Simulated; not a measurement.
# The cluster B₄P₄−: charged states by level of theory

What does removing an electron cost or gain for the cluster B₄P₄−? Each charged state is run at several levels.

Program: an electronic-structure code, Gaussian basis. Level of theory: as each input shows. These are calculated values, not measurements.

Plan: charge 0 singlet, at the geometry of the doublet (PBE0-D4/def2-TZVPD, PBE-D4/def2-TZVPD, CAM-B3LYP-D4/def2-TZVPD, LC-ωPBE(0.10)/def2-SVPD, LC-ωPBE(0.15)/def2-SVPD, LC-ωPBE(0.20)/def2-SVPD, LC-ωPBE(0.30)/def2-SVPD, CCSD(T)/def2-SVPD); charge 0 triplet, at the geometry of the doublet (PBE0-D4/def2-TZVPD, PBE-D4/def2-TZVPD); the starting doublet's energies come from earlier runs.

6 further runs of the same task are left out: 4 that didn't finish, 2 set aside as unsound or not needed. Runs told in other sessions of the task aren't counted.

## 1. The relaxed structure

The doublet was relaxed beforehand with B3LYP-D4/def2-SVPD. At that level it is the lowest of the isomers that a small search found.

8 atoms, charge -1, spin multiplicity 2.

Atoms are counted from 1 here; the program's logs count them from 0.

Bond lengths: B1–B3 1.869 Å, B1–B4 1.869 Å, B1–P5 1.806 Å, B1–P8 1.806 Å, B2–B3 1.870 Å, B2–B4 1.870 Å, B2–P6 1.805 Å, B2–P7 1.805 Å, B3–B4 1.981 Å, B3–P5 1.883 Å, B3–P7 1.883 Å, B4–P6 1.883 Å, B4–P8 1.883 Å. Angles: B3–B1–B4 64.0°, B3–B1–P5 61.6°, B3–B1–P8 125.6°, B4–B1–P5 125.6°, B4–B1–P8 61.6°, P5–B1–P8 172.7°, B3–B2–B4 64.0°, B3–B2–P6 125.6°, B3–B2–P7 61.6°, B4–B2–P6 61.6°, B4–B2–P7 125.6°, P6–B2–P7 172.8°, B1–B3–B2 116.0°, B1–B3–B4 58.0°, B1–B3–P5 57.5°, B1–B3–P7 173.5°, B2–B3–B4 58.0°, B2–B3–P5 173.5° and more.

Coordinates:

```xyz
8
charge -1, multiplicity 2
B    -1.1004    1.1396   -0.0530
B     1.1010   -1.1402    0.0529
B     0.7128    0.6871   -0.0290
B    -0.7130   -0.6869    0.0291
P     0.1171    2.4713   -0.1186
P    -0.1172   -2.4718    0.1009
P     2.4765    0.0285    0.0127
P    -2.4769   -0.0276    0.0051
```

The ion is computed in the gas phase, without counter-ions or solvent.

## 2. Charge 0 singlet at the fixed geometry, PBE0-D4/def2-TZVPD

Contents of in.yaml:

```yaml
crystal:
  periodic: [false, false, false]
  atoms:
    - {symbol: B, position_ang: [-1.100397, 1.139587, -0.053006]}
    - {symbol: B, position_ang: [1.100980, -1.140172, 0.052934]}
    - {symbol: B, position_ang: [0.712822, 0.687080, -0.029021]}
    - {symbol: B, position_ang: [-0.713037, -0.686905, 0.029124]}
    - {symbol: P, position_ang: [0.117135, 2.471306, -0.118612]}
    - {symbol: P, position_ang: [-0.117197, -2.471832, 0.100864]}
    - {symbol: P, position_ang: [2.476538, 0.028500, 0.012663]}
    - {symbol: P, position_ang: [-2.476852, -0.027563, 0.005063]}
basis:
  gaussian: {orbitals: def2-TZVPD}
hamiltonian: {xc: pbe0, dispersion: d4}
scf: {omitted_lower_state_checks: [starts]}
output: {orbitals: {seedname: orbitals}}
```

The run is started by

```bash
$ dft run in.yaml --threads 4 --pin off --events-out ev --progress --plain --max-ram 4787MiB
```

Log:

```text
Functional definition: PBE0
  name "PBE0"
  cite "Adamo & Barone, J. Chem. Phys. 110, 6158 (1999) doi:10.1063/1.478522"
  cite "Perdew, Burke & Ernzerhof, Phys. Rev. Lett. 77, 3865 (1996) doi:10.1103/PhysRevLett.77.3865"
  parent pbe
  parameter a = 0.25
  parameter kappa = 0.804
  parameter beta = 0.06672455060314922
  exchange = (1 - a)*pbe_x(kappa = kappa, mu = beta*pi^2/3) + a*exact_x
  correlation = pbe_c(beta = beta)
these checks for a lower state are left out or cut short: starts
1828 factors; their error is unknown
mean field evaluation 1: about -39830.0335 eV, gradient 6.8e1 eV
mean field evaluation 2: about -39749.1650 eV, gradient 1.6e2 eV
mean field evaluation 4: about -39842.9259 eV, gradient 7.3e0 eV
mean field evaluation 8: about -39843.0631 eV, gradient 2.3e-1 eV
mean field evaluation 16: about -39843.1838 eV, gradient 4.5e-4 eV
mean field -39843.18377199 eV, -1464.2099969406 hartree, gradient 4.3e-5 eV, S^2 0.000000; 0 other end points of the search recorded, 0 dependent functions left out
reference -39843.18380721 eV, -1464.2099982348 hartree; 40, 40 occupied and 280, 280 virtual orbitals, 1828 factors
Total energy: -39843.63845797 eV, -1464.2267063422 hartree
Checks for a lower state left out: starts
```

It took 18 s on 4 threads of Arm Neoverse N1, shared host; peak memory 1.4 GiB.

From the report: HOMO -6.62 eV, LUMO -4.82 eV.

## 3. Charge 0 singlet at the fixed geometry, PBE-D4/def2-TZVPD

start.molden holds the orbitals of an earlier run on this state, given as this run's starting guess.

Changes to in.yaml since step 2:

```diff
@@ -12,4 +12,4 @@
 basis:
-  gaussian: {orbitals: def2-TZVPD}
-hamiltonian: {xc: pbe0, dispersion: d4}
+  gaussian: {orbitals: def2-TZVPD, initial_orbitals: start.molden}
+hamiltonian: {xc: pbe, dispersion: d4}
 scf: {omitted_lower_state_checks: [starts]}
```

Same command.

Log:

```text
Functional definition: PBE
  name "PBE"
  cite "Perdew, Burke & Ernzerhof, Phys. Rev. Lett. 77, 3865 (1996) doi:10.1103/PhysRevLett.77.3865"
  parent pbe
  parameter kappa = 0.804
  parameter beta = 0.06672455060314922
  exchange = pbe_x(kappa = kappa, mu = beta*pi^2/3)
  correlation = pbe_c(beta = beta)
these checks for a lower state are left out or cut short: starts
1760 factors; their error is unknown
mean field evaluation 1: about -39840.1271 eV, gradient 1.4e1 eV
mean field evaluation 2: about -39840.2740 eV, gradient 2.1e-1 eV
mean field evaluation 4: about -39840.2380 eV, gradient 5.3e-4 eV
mean field -39840.23804150 eV, -1464.1017433419 hartree, gradient 1.8e-5 eV, S^2 0.000000; 0 other end points of the search recorded, 0 dependent functions left out
reference -39840.23808983 eV, -1464.1017451180 hartree; 40, 40 occupied and 280, 280 virtual orbitals, 1760 factors
Total energy: -39840.76212841 eV, -1464.1210031804 hartree
Checks for a lower state left out: starts
```

Wall time 10 s (4 threads of Arm Neoverse N1, shared host); peak memory 0.67 GiB.

From the report: HOMO -5.65 eV, LUMO -5.27 eV.

## 4. Charge 0 singlet at the fixed geometry, CAM-B3LYP-D4/def2-TZVPD

Changes to in.yaml since step 3:

```diff
@@ -13,3 +13,3 @@
   gaussian: {orbitals: def2-TZVPD, initial_orbitals: start.molden}
-hamiltonian: {xc: pbe, dispersion: d4}
+hamiltonian: {xc: {name: CAM-B3LYP}, dispersion: d4}
 scf: {omitted_lower_state_checks: [starts]}
```

Launched as before.

Log:

```text
Functional definition: CAM-B3LYP
  name "CAM-B3LYP"
  cite "Yanai, Tew & Handy, Chem. Phys. Lett. 393, 51 (2004) doi:10.1016/j.cplett.2004.06.011"
  cite "Iikura, Tsuneda, Yanai & Hirao, J. Chem. Phys. 115, 3540 (2001) doi:10.1063/1.1383587"
  cite "Becke, Phys. Rev. A 38, 3098 (1988) doi:10.1103/PhysRevA.38.3098"
  cite "Lee, Yang & Parr, Phys. Rev. B 37, 785 (1988) doi:10.1103/PhysRevB.37.785"
  cite "Vosko, Wilk & Nusair, Can. J. Phys. 58, 1200 (1980) doi:10.1139/p80-159"
  parameter alpha = 0.19
  parameter beta = 0.46
  parameter omega = 0.33/bohr
  parameter ac = 0.81
  # Exact exchange under (alpha + beta erf(omega r))/r, Becke's under what is left of 1/r.
  exchange = (1 - alpha - beta)*b88_x + beta*b88_x_sr(omega) + alpha*exact_x + beta*exact_x_lr(omega)
  correlation = (1 - ac)*vwn5_c + ac*lyp_c
these checks for a lower state are left out or cut short: starts
1772 factors; their error is unknown
524 factors; integrals over basis functions are off by at most 2.7e-5 eV
mean field evaluation 1: about -39858.0721 eV, gradient 9.3e0 eV
mean field evaluation 2: about -39858.2195 eV, gradient 1.6e-1 eV
mean field evaluation 4: about -39858.3020 eV, gradient 3.0e-4 eV
mean field evaluation 8: about -39858.3020 eV, gradient 2.2e-5 eV
mean field -39858.30200356 eV, -1464.7655817034 hartree, gradient 6.8e-5 eV, S^2 0.000000; 0 other end points of the search recorded, 0 dependent functions left out
reference -39858.30213694 eV, -1464.7655866051 hartree; 40, 40 occupied and 280, 280 virtual orbitals, 1772 factors
Total energy: -39858.78095000 eV, -1464.7831826605 hartree
Checks for a lower state left out: starts
```

It took 77 s on 4 threads of Arm Neoverse N1, shared host; peak memory 1.5 GiB.

HOMO -7.71 eV, LUMO -3.98 eV.

## 5. Charge 0 singlet at the fixed geometry, LC-ωPBE(0.10)/def2-SVPD

Changes to in.yaml since step 4:

```diff
@@ -12,4 +12,4 @@
 basis:
-  gaussian: {orbitals: def2-TZVPD, initial_orbitals: start.molden}
-hamiltonian: {xc: {name: CAM-B3LYP}, dispersion: d4}
+  gaussian: {orbitals: def2-SVPD, initial_orbitals: start.molden}
+hamiltonian: {xc: {name: LC-wPBE, parameters: {omega: 0.1/bohr}}}
 scf: {omitted_lower_state_checks: [starts]}
```

Launched as before.

Log:

```text
Functional definition: LC-wPBE
  name "LC-wPBE"
  cite "Vydrov & Scuseria, J. Chem. Phys. 125, 234109 (2006) doi:10.1063/1.2409292"
  cite "Heyd & Scuseria, J. Chem. Phys. 120, 7274 (2004) doi:10.1063/1.1668634"
  cite "Ernzerhof & Perdew, J. Chem. Phys. 109, 3313 (1998) doi:10.1063/1.476928"
  cite "Perdew, Burke & Ernzerhof, Phys. Rev. Lett. 77, 3865 (1996) doi:10.1103/PhysRevLett.77.3865"
  parent pbe
  parameter omega = 0.4/bohr
  exchange = pbe_x_sr(omega) + exact_x_lr(omega)
  correlation = pbe_c
  with omega = 0.1/bohr from the input
these checks for a lower state are left out or cut short: starts
1568 factors; their error is unknown
125 factors; integrals over basis functions are off by at most 2.7e-7 eV
mean field evaluation 1: about -39828.5496 eV, gradient 8.8e0 eV
mean field evaluation 2: about -39828.6892 eV, gradient 1.3e-1 eV
mean field evaluation 4: about -39828.6376 eV, gradient 1.7e-4 eV
mean field -39828.63760002 eV, -1463.6754349807 hartree, gradient 1.5e-5 eV, S^2 0.000000; 0 other end points of the search recorded, 0 dependent functions left out
reference -39828.63760018 eV, -1463.6754349866 hartree; 40, 40 occupied and 136, 136 virtual orbitals, 1568 factors
Total energy: -39828.63760018 eV, -1463.6754349866 hartree
Checks for a lower state left out: starts
```

Wall time 7 s (4 threads of Arm Neoverse N1, shared host).

HOMO -7.07 eV, LUMO -4.04 eV.

## 6. Charge 0 singlet at the fixed geometry, LC-ωPBE(0.15)/def2-SVPD

Changes to in.yaml since step 5:

```diff
@@ -13,3 +13,3 @@
   gaussian: {orbitals: def2-SVPD, initial_orbitals: start.molden}
-hamiltonian: {xc: {name: LC-wPBE, parameters: {omega: 0.1/bohr}}}
+hamiltonian: {xc: {name: LC-wPBE, parameters: {omega: 0.15/bohr}}}
 scf: {omitted_lower_state_checks: [starts]}
```

Same command.

Log:

```text
Functional definition: LC-wPBE
  name "LC-wPBE"
  cite "Vydrov & Scuseria, J. Chem. Phys. 125, 234109 (2006) doi:10.1063/1.2409292"
  cite "Heyd & Scuseria, J. Chem. Phys. 120, 7274 (2004) doi:10.1063/1.1668634"
  cite "Ernzerhof & Perdew, J. Chem. Phys. 109, 3313 (1998) doi:10.1063/1.476928"
  cite "Perdew, Burke & Ernzerhof, Phys. Rev. Lett. 77, 3865 (1996) doi:10.1103/PhysRevLett.77.3865"
  parent pbe
  parameter omega = 0.4/bohr
  exchange = pbe_x_sr(omega) + exact_x_lr(omega)
  correlation = pbe_c
  with omega = 0.15/bohr from the input
these checks for a lower state are left out or cut short: starts
1568 factors; their error is unknown
225 factors; integrals over basis functions are off by at most 1.7e-6 eV
mean field evaluation 1: about -39828.8453 eV, gradient 8.6e0 eV
mean field evaluation 2: about -39828.9816 eV, gradient 1.3e-1 eV
mean field evaluation 4: about -39828.9266 eV, gradient 2.4e-4 eV
mean field -39828.92659940 eV, -1463.6860555118 hartree, gradient 2.0e-5 eV, S^2 0.000000; 0 other end points of the search recorded, 0 dependent functions left out
reference -39828.92659946 eV, -1463.6860555141 hartree; 40, 40 occupied and 136, 136 virtual orbitals, 1568 factors
Total energy: -39828.92659946 eV, -1463.6860555141 hartree
Checks for a lower state left out: starts
```

Wall time 5.5 s (4 threads of Arm Neoverse N1, shared host).

Report: HOMO -7.59 eV, LUMO -3.74 eV.

## 7. Charge 0 singlet at the fixed geometry, LC-ωPBE(0.20)/def2-SVPD

Changes to in.yaml since step 6:

```diff
@@ -13,3 +13,3 @@
   gaussian: {orbitals: def2-SVPD, initial_orbitals: start.molden}
-hamiltonian: {xc: {name: LC-wPBE, parameters: {omega: 0.15/bohr}}}
+hamiltonian: {xc: {name: LC-wPBE, parameters: {omega: 0.2/bohr}}}
 scf: {omitted_lower_state_checks: [starts]}
```

Launched as before.

Log:

```text
Functional definition: LC-wPBE
  name "LC-wPBE"
  cite "Vydrov & Scuseria, J. Chem. Phys. 125, 234109 (2006) doi:10.1063/1.2409292"
  cite "Heyd & Scuseria, J. Chem. Phys. 120, 7274 (2004) doi:10.1063/1.1668634"
  cite "Ernzerhof & Perdew, J. Chem. Phys. 109, 3313 (1998) doi:10.1063/1.476928"
  cite "Perdew, Burke & Ernzerhof, Phys. Rev. Lett. 77, 3865 (1996) doi:10.1103/PhysRevLett.77.3865"
  parent pbe
  parameter omega = 0.4/bohr
  exchange = pbe_x_sr(omega) + exact_x_lr(omega)
  correlation = pbe_c
  with omega = 0.2/bohr from the input
these checks for a lower state are left out or cut short: starts
1568 factors; their error is unknown
413 factors; integrals over basis functions are off by at most 2.9e-6 eV
mean field evaluation 1: about -39829.0548 eV, gradient 8.5e0 eV
mean field evaluation 2: about -39829.2075 eV, gradient 1.6e-1 eV
mean field evaluation 4: about -39829.1528 eV, gradient 4.0e-4 eV
mean field -39829.15275720 eV, -1463.6943666577 hartree, gradient 2.4e-5 eV, S^2 0.000000; 0 other end points of the search recorded, 0 dependent functions left out
reference -39829.15275724 eV, -1463.6943666590 hartree; 40, 40 occupied and 136, 136 virtual orbitals, 1568 factors
Total energy: -39829.15275724 eV, -1463.6943666590 hartree
Checks for a lower state left out: starts
```

Wall time 7.5 s (4 threads of Arm Neoverse N1, shared host).

From the report: HOMO -8.00 eV, LUMO -3.58 eV.

(Part 1 of 2 ends here.)
